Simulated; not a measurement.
# HfBi3O: what a guessed cell relaxes into, part 3 of 3

Aim: relax a trial structure of HfBi3O and see where it ends.

DFT PBE, scalar-relativistic, plane waves, PAW.

## (4) Final relaxation

The end of the coarse run is made exact in the group found at a tolerance of 0.06 Å and reduced to its primitive cell.

File input.yaml:

```yaml
crystal:
  lattice:
    - [5.5527385415, 0.0, 0.0]
    - [0.0, 5.5527385415, 0.0]
    - [0.0, 0.0, 5.5527385415]
  atoms:
    - { symbol: Hf, position: [0.0, 0.0, 0.0] }
    - { symbol: Bi, position: [0.5, 0.0, 0.0] }
    - { symbol: Bi, position: [0.0, 0.5, 0.0] }
    - { symbol: Bi, position: [0.0, 0.0, 0.5] }
    - { symbol: O, position: [0.5, 0.5, 0.5] }
basis:
  ecutwfc: 420
kpoints:
  mp_grid: { grid: [8, 8, 8] }
hamiltonian:
  xc: pbe
scf:
  occupations: { method: gaussian, width: 0.1 }
output:
  forces: true
  stress: true
  eigenvalues: true
  write_density: true
  write_potential: true
  elf: true
  volumetric_format: npy
relax:
  adjacent_minimum: "off"
  f_tol: 0.01
  max_steps: 80
  cell: { stress_tol: 0.05 }
```

Run with:

```console
dft run input.yaml --threads 1 --pin off --max-ram 2560MiB --backend cpu --events-out ev --progress --plain --runs-dir out
```

What it wrote:

```text
Warning: RAYON_NUM_THREADS=1 ignored (pool sized by the plan → 1); use --threads N
Engine: dft, aarch64-unknown-linux-gnu
Pseudopotentials: kind: paw
Pseudopotential: Hf, paw, valence charge 26, recommended cutoff 420 eV (normal), Hf.paw
Pseudopotential: Bi, paw, valence charge 15, recommended cutoff 420 eV (normal), Bi.paw
Pseudopotential: O, paw, valence charge 6, recommended cutoff 420 eV (normal), O.paw
Functional definition: PBE
  parameter kappa = 0.804
  parameter beta = 0.06672455060314922
  exchange = pbe_x(kappa = kappa, mu = beta*pi^2/3)
  correlation = pbe_c(beta = beta)
Crystal: 5 atoms, lattice volume = 171.207 Å³
Basis set: ecut = 420 eV, 3407 PW (Γ), exchange–correlation on 80×80×80 points (8 copies of the dense FFT grid, shifted against one another)
Bands: 47, of which v1, the nominal top of the filled ones, is band 39 counted from 1 (38 counted from 0)
Symmetry: 48 space group operations
Space group: Pm-3m (ITA 221), of the structure as read, at distance tolerance 5.6e-5 Å
k-points: 35 of 512
Non-local potential: Hf, projectors of the file, l = 0: 3, l = 1: 2, l = 2: 2, l = 3: 3
Non-local potential: Bi, projectors of the file, l = 0: 2, l = 1: 2, l = 2: 2, l = 3: 2
Non-local potential: O, projectors of the file, l = 0: 2, l = 1: 2, l = 2: 1
PAW form: soft (Blöchl's): semilocal exchange-correlation on the pseudo side does not see the compensation charge
PAW one-centre angular grid: Hf, 590 points (default); XC on 64 Gauss nodes
PAW one-centre angular grid: Bi, 590 points (default); XC on 64 Gauss nodes
PAW one-centre angular grid: O, 110 points (default); XC on 64 Gauss nodes
Initial density: superposition of atomic densities (neutral atoms: chi_scale 0, normalization atom), corrected by the library's trained network
Initial wavefunctions: pseudopotential atomic-orbital guess
Functional: x = pbe(κ = 0.804, μ = 0.2195149727645171), c = pbe(β = 0.06672455060314922)
SCF iter   1: F=—  HF=-53472.373993 eV  |F-HF|=—  |Δ(HF+E_count)|=         —  Δρ=2.75e-2  dr2=2.53e0  ethr=1.77e-3  ⟨swp⟩=8.1  Hψ=6274  notcnv=0
preconditioner: auto → LDOS  [metal: Δε(μ)=0.051 eV  Ē_g=16.545 eV  σ=0.100 eV  W_gap=0.28  n_scr=32 (ndim 8)  ℏωp=23.6 eV  f_vac=0.069  D(μ)=4.82/eV (n_scr^D=26)  β→1.0]
SCF iter   2: F=—  HF=-53472.276179 eV  |F-HF|=—  |Δ(HF+E_count)|=   9.78e-2  Δρ=5.21e-3  dr2=7.31e-2  ethr=1.77e-3  ⟨swp⟩=1.3  Hψ=1940  notcnv=0  defer=11
SCF iter   3: F=—  HF=-53472.278748 eV  |F-HF|=—  |Δ(HF+E_count)|=   2.57e-3  Δρ=7.30e-4  dr2=1.37e-3  ethr=9.50e-5  ⟨swp⟩=2.0  Hψ=1656  notcnv=0  defer=16
SCF iter   4: F=—  HF=-53472.278835 eV  |F-HF|=—  |Δ(HF+E_count)|=   8.71e-5  Δρ=2.99e-4  dr2=1.10e-4  ethr=1.79e-6  ⟨swp⟩=2.0  Hψ=2861  notcnv=0  defer=16
SCF iter   5: F=—  HF=-53472.278689 eV  |F-HF|=—  |Δ(HF+E_count)|=   1.45e-4  Δρ=6.21e-5  dr2=7.56e-6  ethr=1.43e-7  ⟨swp⟩=2.0  Hψ=2883  notcnv=0  defer=16
SCF iter   6: F=—  HF=-53472.278663 eV  |F-HF|=—  |Δ(HF+E_count)|=   2.64e-5  Δρ=1.57e-5  dr2=3.82e-7  ethr=9.82e-9  ⟨swp⟩=2.0  Hψ=1976  notcnv=0  defer=16
SCF iter   7: F=-53472.278663 eV  HF=-53472.278663 eV  |F-HF|=1.93e-8  |Δ(HF+E_count)|=   2.43e-7  Δρ=3.82e-6  dr2=1.74e-8  ethr=1.30e-10  ⟨swp⟩=15.1  Hψ=12796  notcnv=0
SCF 1 converged in 7 iterations: F = -53472.278663 eV  dr2 = 1.74e-8
relax step   1: F+E_penalty+E_count = -53472.27866311 eV  Δ(F+E_penalty+E_count) = +0.000e0 eV  max|allowed force component| = 6.135e-29 eV/Å  Δτ_max = 0.0000 Å  P = +0.092 GPa  Ω = 171.207 Å³  (7 SCF iters, dr2 threshold 1.00e-7 eV, accepted)
Crystal: 5 atoms, lattice volume = 171.715 Å³
Initial density: handed on by an earlier stage of this run
Initial wavefunctions: those handed on with the density
iter 1 solved again at ethr=7.69e-6 eV; its pass at ethr=3.10e-3 eV (dr2=5.92e-3 eV) is discarded
SCF iter   1: F=—  HF=-53472.278847 eV  |F-HF|=—  |Δ(HF+E_count)|=         —  Δρ=1.19e-3  dr2=5.96e-3  ethr=7.69e-6  ⟨swp⟩=1.0  Hψ=5785  notcnv=0
preconditioner: auto → LDOS  [metal: Δε(μ)=0.035 eV  Ē_g=16.517 eV  σ=0.100 eV  W_gap=0.19  n_scr=32 (ndim 8)  ℏωp=23.5 eV  f_vac=0.076  D(μ)=9.89/eV (n_scr^D=92)  β→1.0]
SCF iter   2: F=—  HF=-53472.278507 eV  |F-HF|=—  |Δ(HF+E_count)|=   3.40e-4  Δρ=4.16e-4  dr2=5.69e-4  ethr=7.69e-6  ⟨swp⟩=1.0  Hψ=1645  notcnv=0
SCF iter   3: F=—  HF=-53472.278509 eV  |F-HF|=—  |Δ(HF+E_count)|=   2.26e-6  Δρ=1.23e-4  dr2=5.74e-5  ethr=7.38e-7  ⟨swp⟩=2.0  Hψ=1890  notcnv=0
SCF iter   4: F=—  HF=-53472.278486 eV  |F-HF|=—  |Δ(HF+E_count)|=   2.31e-5  Δρ=4.78e-5  dr2=3.34e-6  ethr=7.46e-8  ⟨swp⟩=2.1  Hψ=2923  notcnv=0
SCF iter   5: F=—  HF=-53472.278450 eV  |F-HF|=—  |Δ(HF+E_count)|=   3.58e-5  Δρ=9.63e-6  dr2=1.30e-7  ethr=4.34e-9  ⟨swp⟩=2.0  Hψ=2920  notcnv=0
SCF iter   6: F=-53472.278450 eV  HF=-53472.278450 eV  |F-HF|=3.19e-9  |Δ(HF+E_count)|=   1.29e-8  Δρ=1.71e-6  dr2=4.90e-9  ethr=2.76e-11  ⟨swp⟩=11.3  Hψ=12676  notcnv=0
SCF 2 converged in 6 iterations: F = -53472.278450 eV  dr2 = 4.90e-9
relax step   2: F+E_penalty+E_count = -53472.27845032 eV  Δ(F+E_penalty+E_count) = +2.128e-4 eV  max|allowed force component| = 3.694e-30 eV/Å  Δτ_max = 0.0000 Å  P = -0.038 GPa  Ω = 171.715 Å³  energy of the carried Pulay correction = -2.987e-4 eV  (6 SCF iters, dr2 threshold 2.12e-8 eV, accepted)
Initial wavefunctions: pseudopotential atomic-orbital guess (no wavefunctions were taken with the density)
iter 1 solved again at ethr=5.33e-7 eV; its pass at ethr=3.10e-3 eV (dr2=4.10e-4 eV) is discarded
SCF iter   1: F=—  HF=-53472.278678 eV  |F-HF|=—  |Δ(HF+E_count)|=         —  Δρ=3.54e-5  dr2=1.96e-7  ethr=5.33e-7  ⟨swp⟩=3.5  Hψ=10832  notcnv=0
eigensolver tolerance schedule: the retry pair's looser diagonalisation over-reported the residual by 2087.52 of it (diagonalisation noise at 0.56 of the residual, at the tolerance the schedule requests for it); recorded, not acted on — ethr = c·dr2/N_el stays at c = 1.0e-1
preconditioner: auto → LDOS  [metal: Δε(μ)=0.025 eV  Ē_g=16.515 eV  σ=0.100 eV  W_gap=0.14  n_scr=32 (ndim 8)  ℏωp=23.5 eV  f_vac=0.075  D(μ)=9.99/eV (n_scr^D=92)  β→1.0]
SCF iter   2: F=—  HF=-53472.278681 eV  |F-HF|=—  |Δ(HF+E_count)|=   2.73e-6  Δρ=6.22e-6  dr2=8.51e-8  ethr=2.55e-10  ⟨swp⟩=2.9  Hψ=3511  notcnv=0
SCF iter   3: F=—  HF=-53472.278681 eV  |F-HF|=—  |Δ(HF+E_count)|=   3.63e-8  Δρ=1.47e-6  dr2=3.81e-9  ethr=1.10e-10  ⟨swp⟩=2.0  Hψ=2140  notcnv=0
SCF iter   4: F=—  HF=-53472.278681 eV  |F-HF|=—  |Δ(HF+E_count)|=   2.42e-8  Δρ=1.13e-6  dr2=2.65e-9  ethr=4.94e-12  ⟨swp⟩=2.0  Hψ=2978  notcnv=0
SCF iter   5: F=—  HF=-53472.278681 eV  |F-HF|=—  |Δ(HF+E_count)|=   6.23e-9  Δρ=4.68e-7  dr2=5.29e-10  ethr=3.44e-12  ⟨swp⟩=2.1  Hψ=2670  notcnv=0
SCF iter   6: F=-53472.278681 eV  HF=-53472.278681 eV  |F-HF|=5.09e-11  |Δ(HF+E_count)|=  6.77e-10  Δρ=9.92e-8  dr2=2.50e-11  ethr=1.00e-12  ⟨swp⟩=6.6  Hψ=8966  notcnv=0
SCF 3 converged in 6 iterations: F = -53472.278681 eV  dr2 = 2.50e-11
relax step   3: F+E_penalty+E_count = -53472.27868082 eV  Δ(F+E_penalty+E_count) = -2.305e-4 eV  max|allowed force component| = 3.032e-29 eV/Å  Δτ_max = 0.0000 Å  P = -0.035 GPa  Ω = 171.715 Å³  stress off target by 3.54e-2 GPa  SCF on the basis re-selected at this cell (its energy is not comparable with the rows above)  (6 SCF iters)
basis re-selected at this cell: Δ(F+E_penalty+E_count) = -2.305e-4 eV, ΔP = +0.002 GPa vs the last step (what re-selecting the basis moved, of the pressure what is left beyond the Pulay correction that the steps carried, after the strain that the cell walked since its last selection, with what the two solves' SCF thresholds leave and, on support functions, any second-order correction that the steps lacked; it is no measure of the basis error at this ecutwfc). This SCF's stress stands 3.54e-2 GPa from its target on what of the cell is left free (relax.cell.stress_tol is 5.00e-2 GPa) and its largest allowed force component is 3.03e-29 eV/Å (relax.f_tol is 1.00e-2 eV/Å): within both
SCF converged after 6 iterations
Free energy (F): -53472.278681 eV
Harris-Foulkes:  -53472.278681 eV  (|F-HF|=5.09e-11)
Internal energy: -53472.228714 eV  (E = F + TS)
E sigma→0 (E₀):  -53472.253697 eV
Entropy (-TS):   -0.049967 eV (-9.993 meV/atom)
Fermi energy:    7.241789 eV
--- Per-component energies (eV) ---
  E_band       = -712.351378
  E_kinetic    = 1498.957108
  E_local      = -14399.161223  (includes V_loc(G=0)·N_el)
  E_nonlocal   = 482.443381
  E_hartree    = 5981.182776
  E_xc         = -821.707258
  E_vxc        = -785.139184  (∫ρ·V_xc dr)
  E_paw        = -39075.318146  (= ΣΔE_a)
  E_vpaw       = 528.182408  (= ΣTr[D̂ρ^β])
  E_aug_tail   = 0.000914  (compensation charges beyond the density's cutoff)
  E_ewald      = -7138.626265
  E_smearing   = -0.049967  (= −TS)
  E_closure    = -0.000000  (closes the sum)
  Σ components = -53472.278681   (vs F -53472.278681, Δ=0.00e0)
--- Forces (eV/Å), atoms counted from 1 ---
  atom   1  Hf    -0.00000000    -0.00000000    -0.00000000
  atom   2  Bi     0.00000000     0.00000000     0.00000000
  atom   3  Bi    -0.00000000    -0.00000000     0.00000000
  atom   4  Bi    -0.00000000     0.00000000     0.00000000
  atom   5  O     -0.00000000     0.00000000    -0.00000000
  max |Σ_I F_I| component: 3.77e-29 eV/Å
--- Stress (GPa, compression-positive) ---
       -0.035395      -0.000000      -0.000000
        0.000000      -0.035395      -0.000000
       -0.000000      -0.000000      -0.035395
  P = ⅓ Tr σ = -0.0354 GPa (-0.354 kbar)
--- Band table (eV; the first three rows and the last of 35) ---
  k-point 0: bands = ["-54.4738", "-23.2541", "-23.2541", "-23.2541", "-15.5587", "-15.5587", "-15.5396", "-15.5396", "-15.5396", "-15.5252", "-15.5044", "-15.4852", "-15.4852", "-15.4660", "-15.4660", "-15.4660", "-15.3907", "-15.3907", "-15.3907", "-7.5679", "-4.4458", "-4.4458", "-4.4458", "-4.4388", "-4.4388", "-4.4388", "-4.4367", "-4.3975", "-2.9038", "-2.9038", "4.7563", "4.7563", "4.7563", "7.0721", "7.0721", "7.0721", "7.8933", "7.8933", "7.8933", "8.2599", "8.2599", "8.2599", "9.2907", "9.2907", "9.2907", "10.6011", "10.7845"]
  k-point 1: bands = ["-54.4738", "-23.2592", "-23.2542", "-23.2542", "-15.5586", "-15.5575", "-15.5395", "-15.5395", "-15.5395", "-15.5263", "-15.5013", "-15.4852", "-15.4768", "-15.4661", "-15.4629", "-15.4629", "-15.3933", "-15.3933", "-15.3907", "-7.5670", "-4.4573", "-4.4456", "-4.4456", "-4.4387", "-4.4385", "-4.4385", "-4.4366", "-4.3387", "-2.9198", "-2.9014", "4.6896", "4.8048", "4.8048", "6.9717", "7.0241", "7.0241", "7.4273", "7.4273", "7.7937", "8.2632", "8.5351", "8.5823", "8.5823", "9.5185", "9.5185", "10.7076", "10.7938"]
  k-point 2: bands = ["-54.4737", "-23.2714", "-23.2546", "-23.2546", "-15.5584", "-15.5543", "-15.5393", "-15.5393", "-15.5391", "-15.5293", "-15.4988", "-15.4852", "-15.4665", "-15.4541", "-15.4541", "-15.4514", "-15.4008", "-15.4008", "-15.3907", "-7.5649", "-4.4639", "-4.4453", "-4.4453", "-4.4387", "-4.4379", "-4.4379", "-4.4366", "-4.2089", "-2.9649", "-2.8956", "4.4974", "4.9496", "4.9496", "6.6154", "6.6154", "6.7538", "7.2081", "7.2081", "7.5784", "7.6356", "8.2712", "8.6972", "8.6972", "10.1060", "10.1060", "10.7820", "10.8088"]
  k-point 34: bands = ["-54.4733", "-23.2905", "-23.2905", "-23.2905", "-15.5511", "-15.5506", "-15.5506", "-15.5506", "-15.5327", "-15.5327", "-15.4297", "-15.4297", "-15.4297", "-15.4163", "-15.4163", "-15.4163", "-15.4116", "-15.4116", "-15.4116", "-7.5565", "-4.4648", "-4.4648", "-4.4648", "-4.4364", "-4.4353", "-4.4353", "-4.4353", "-2.9743", "-2.9743", "-2.9743", "2.0870", "4.2839", "4.2839", "4.2839", "5.1559", "5.1559", "7.2303", "7.2303", "7.2303", "9.8189", "9.8189", "9.8189", "10.6613", "10.6613", "10.6613", "12.1701", "13.3412"]
--- Relaxed structure (2 steps of the walk, 2 accepted, 1 SCFs on fresh bases) ---
  F+E_penalty+E_count = -53472.27868082 eV   max|allowed force component| = 3.032e-29 eV/Å   (the final SCF, on the basis selected at the relaxed cell)
  cell:  # Å, volume = 171.7152 Å³
    - [5.558226279669504, 1.6049416203226965e-35, -4.81482486096809e-35]
    - [1.6049416203226965e-35, 5.558226279669504, 0.0]
    - [-3.209883240645393e-35, 0.0, 5.558226279669504]
  atoms:
    - { symbol: Hf, position: [-1.3548564891064284e-38, 1.721796788239419e-38, -2.0322847336596423e-38] }
    - { symbol: Bi, position: [0.5, -8.185591288351482e-39, -2.0322847336596068e-38] }
    - { symbol: Bi, position: [2.1226084996000714e-37, 0.5, -3.1613318079149994e-38] }
    - { symbol: Bi, position: [7.67752010493643e-38, -1.5496171094154775e-37, 0.5] }
    - { symbol: O, position: [0.5, 0.5, 0.5] }
```

Run time: 64 s. Hardware: 1 thread of Arm Neoverse V2, shared host; peak memory 0.55 GiB.

The steps of the relaxation:

```
step  E - E(step 1) (eV/cell)  largest force component (eV/Å)  pressure (GPa)  volume (Å³)
   1                   0.0000                          0.0000            0.09       171.21
   2                   0.0002                          0.0000           -0.04       171.72
   3                   0.0000                          0.0000           -0.04       171.72
```

Step 1 is the start. Step 3 repeats the geometry before it on a plane-wave basis chosen anew for that cell, so its energy need not be comparable with the rows above.

|  | before | after | change |
| --- | --- | --- | --- |
| a (Å) | 5.553 | 5.558 | +0.1 % |
| b (Å) | 5.553 | 5.558 | +0.1 % |
| c (Å) | 5.553 | 5.558 | +0.1 % |
| volume (Å³/atom) | 34.24 | 34.34 | +0.3 % |
| shortest distance (Å) | 2.776 | 2.779 | +0.1 % |
| space group (0.01 Å) | Pm-3m | Pm-3m | same |

Forces and stress were held to the start's 48 operations: a distortion of lower symmetry was not tested.

Density in a lattice plane of the grid's cell (edges 5.56 and 5.56 Å, at 0.000 of the third edge), which holds Hf and Bi.

Ten even steps from ' ' (0.01 e/Å³) to '@' (35.50 e/Å³):
```
##++::..            ..........            ..::++
::::..                ......                ..::
                                                
                                                
                                                
                                                
                                                
....                                          ..
......                                      ....
::::..                                      ..::
......                                      ....
....                                          ..
                                                
                                                
                                                
                                                
                                                
::::..                ......                ..::
##++::..            ..........            ..::++
@@##==..            ..::::::..            ..==##
```
Columns run along the first of these edges and rows up along the second, over one cell in 24 and 20 even steps from the bottom left corner. Atoms in the plane (fractional): Hf at (1.00, 1.00), Bi at (0.50, 1.00), Bi at (0.00, 0.50).

ELF in the same plane.

Values, 12 rows by 12 columns:
```
0.83 0.72 0.25 0.44 0.48 0.31 0.16 0.31 0.48 0.44 0.25 0.72
0.39 0.25 0.15 0.41 0.49 0.42 0.43 0.42 0.49 0.41 0.15 0.25
0.44 0.44 0.41 0.35 0.37 0.38 0.36 0.38 0.37 0.35 0.41 0.44
0.46 0.48 0.49 0.37 0.21 0.16 0.16 0.16 0.21 0.37 0.49 0.48
0.14 0.31 0.42 0.38 0.16 0.05 0.03 0.05 0.16 0.38 0.42 0.31
0.43 0.16 0.43 0.36 0.16 0.03 0.01 0.03 0.16 0.36 0.43 0.16
0.14 0.31 0.42 0.38 0.16 0.05 0.03 0.05 0.16 0.38 0.42 0.31
0.46 0.48 0.49 0.37 0.21 0.16 0.16 0.16 0.21 0.37 0.49 0.48
0.44 0.44 0.41 0.35 0.37 0.38 0.36 0.38 0.37 0.35 0.41 0.44
0.39 0.25 0.15 0.41 0.49 0.42 0.43 0.42 0.49 0.41 0.15 0.25
0.83 0.72 0.25 0.44 0.48 0.31 0.16 0.31 0.48 0.44 0.25 0.72
0.75 0.83 0.39 0.44 0.46 0.14 0.43 0.14 0.46 0.44 0.39 0.83
```
Columns run along the first of these edges and rows up along the second, over one cell in 12 and 12 even steps from the bottom left corner. Atoms in the plane (fractional): Hf at (1.00, 1.00), Bi at (0.50, 1.00), Bi at (0.00, 0.50).

Both are smooth fields of the valence electrons: close to the nuclei they are not physical.

Maxima of ELF outside the ion cores: 0.83 in the shell around O, 0.6 Å from O; 0.55 beside Bi, off the lines to its neighbours, 1.3 Å from Bi.

## (5) Variant: hubbard.sites [{species: Hf, l: d, u_eff: 2.0}], hubbard.double_counting fll

File input.yaml:

```yaml
crystal:
  lattice:
    - [5.5582262797, 0.0, 0.0]
    - [0.0, 5.5582262797, 0.0]
    - [0.0, 0.0, 5.5582262797]
  atoms:
    - { symbol: Hf, position: [0.0, 0.0, 0.0] }
    - { symbol: Bi, position: [0.5, 0.0, 0.0] }
    - { symbol: Bi, position: [0.0, 0.5, 0.0] }
    - { symbol: Bi, position: [0.0, 0.0, 0.5] }
    - { symbol: O, position: [0.5, 0.5, 0.5] }
basis:
  ecutwfc: 420
kpoints:
  mp_grid: { grid: [8, 8, 8] }
hamiltonian:
  xc: pbe
  hubbard: { sites: [{ species: Hf, l: d, u_eff: 2.0 }], double_counting: fll }
scf:
  occupations: { method: gaussian, width: 0.1 }
output:
  forces: true
  eigenvalues: true
  stress: true
```

Run with:

```console
dft run input.yaml --threads 1 --pin off --max-ram 2560MiB --backend cpu --events-out ev --progress --plain --runs-dir out
```

What it wrote, cut to the lines that bear on the results:

```text
Warning: RAYON_NUM_THREADS=1 ignored (pool sized by the plan → 1); use --threads N
Hf: projections on atomic orbitals take those of the free atom [Kr 4d10] 4f14 5s2 5p6 5d2 6s2, of charge +0.00 (hamiltonian.pseudopotentials.projection_atoms); the dataset's partial waves leave at most 4.9e-5 of an orbital's norm unspanned inside its sphere
[...]
  atom   2  Bi     0.00000000    -0.00000000     0.00000000
  atom   3  Bi     0.00000000    -0.00000000     0.00000000
  atom   4  Bi     0.00000000    -0.00000000     0.00000000
  atom   5  O      0.00000000     0.00000000     0.00000000
[...]
--- Stress (GPa, compression-positive) ---
        0.524900      -0.000000       0.000000
       -0.000000       0.524900       0.000000
        0.000000       0.000000       0.524900
  P = ⅓ Tr σ = 0.5249 GPa (5.249 kbar)
--- Band table (eV; the first three rows and the last of 35) ---
[...]
Occupation matrices written to <dir>
```

Run time: 41 s. Hardware: 1 thread of Arm Neoverse V2, shared host; peak memory 0.7 GiB.

```csv
run,ending,energy change,pressure (GPa),gap (eV),force (eV/Å),cycles,time
step 4,converged,0,0.0,0.00,0.00,-,64 s
variant,converged,+448.4 meV/atom (U changed: no physical gain or loss),0.5,0.00,0.00,17,41 s
```

Changing the Hubbard U moves the energy by +448.4 meV/atom, and the pressure goes from 0.0 to 0.5 GPa. The U term adds an energy of its own, so the shift says nothing about which run is better.

## (6) Summary of results

This closing draws on all 3 parts. Changes of volume or cell count from the first structure of part 1.

| quantity | value |
| --- | --- |
| symmetry at the end (tolerance 0.05 Å) | space group Pm-3m (No. 221) |
| conventional cell | a = 5.558 Å, b = 5.558 Å, c = 5.558 Å, α = 90.00°, β = 90.00°, γ = 90.00° |
| volume | 34.34 Å³/atom |
| energy over the elements (uncorrected; H, N, O, F and Cl as molecules) | +0.75 eV/atom |
| gap on the mesh | none (metal) |

What this shows: The space group Pm-3m (No. 221) is kept, and the volume per atom grows by 64.0 % from the first guess. The formation energy is positive, so the separate elements lie lower. No finished test with a distortion of lower symmetry is shown, so the end may be a saddle point. The runs treat Bi, Hf without spin-orbit coupling. The final runs have no spin polarisation, so no magnetic state was tried and one may lie lower.
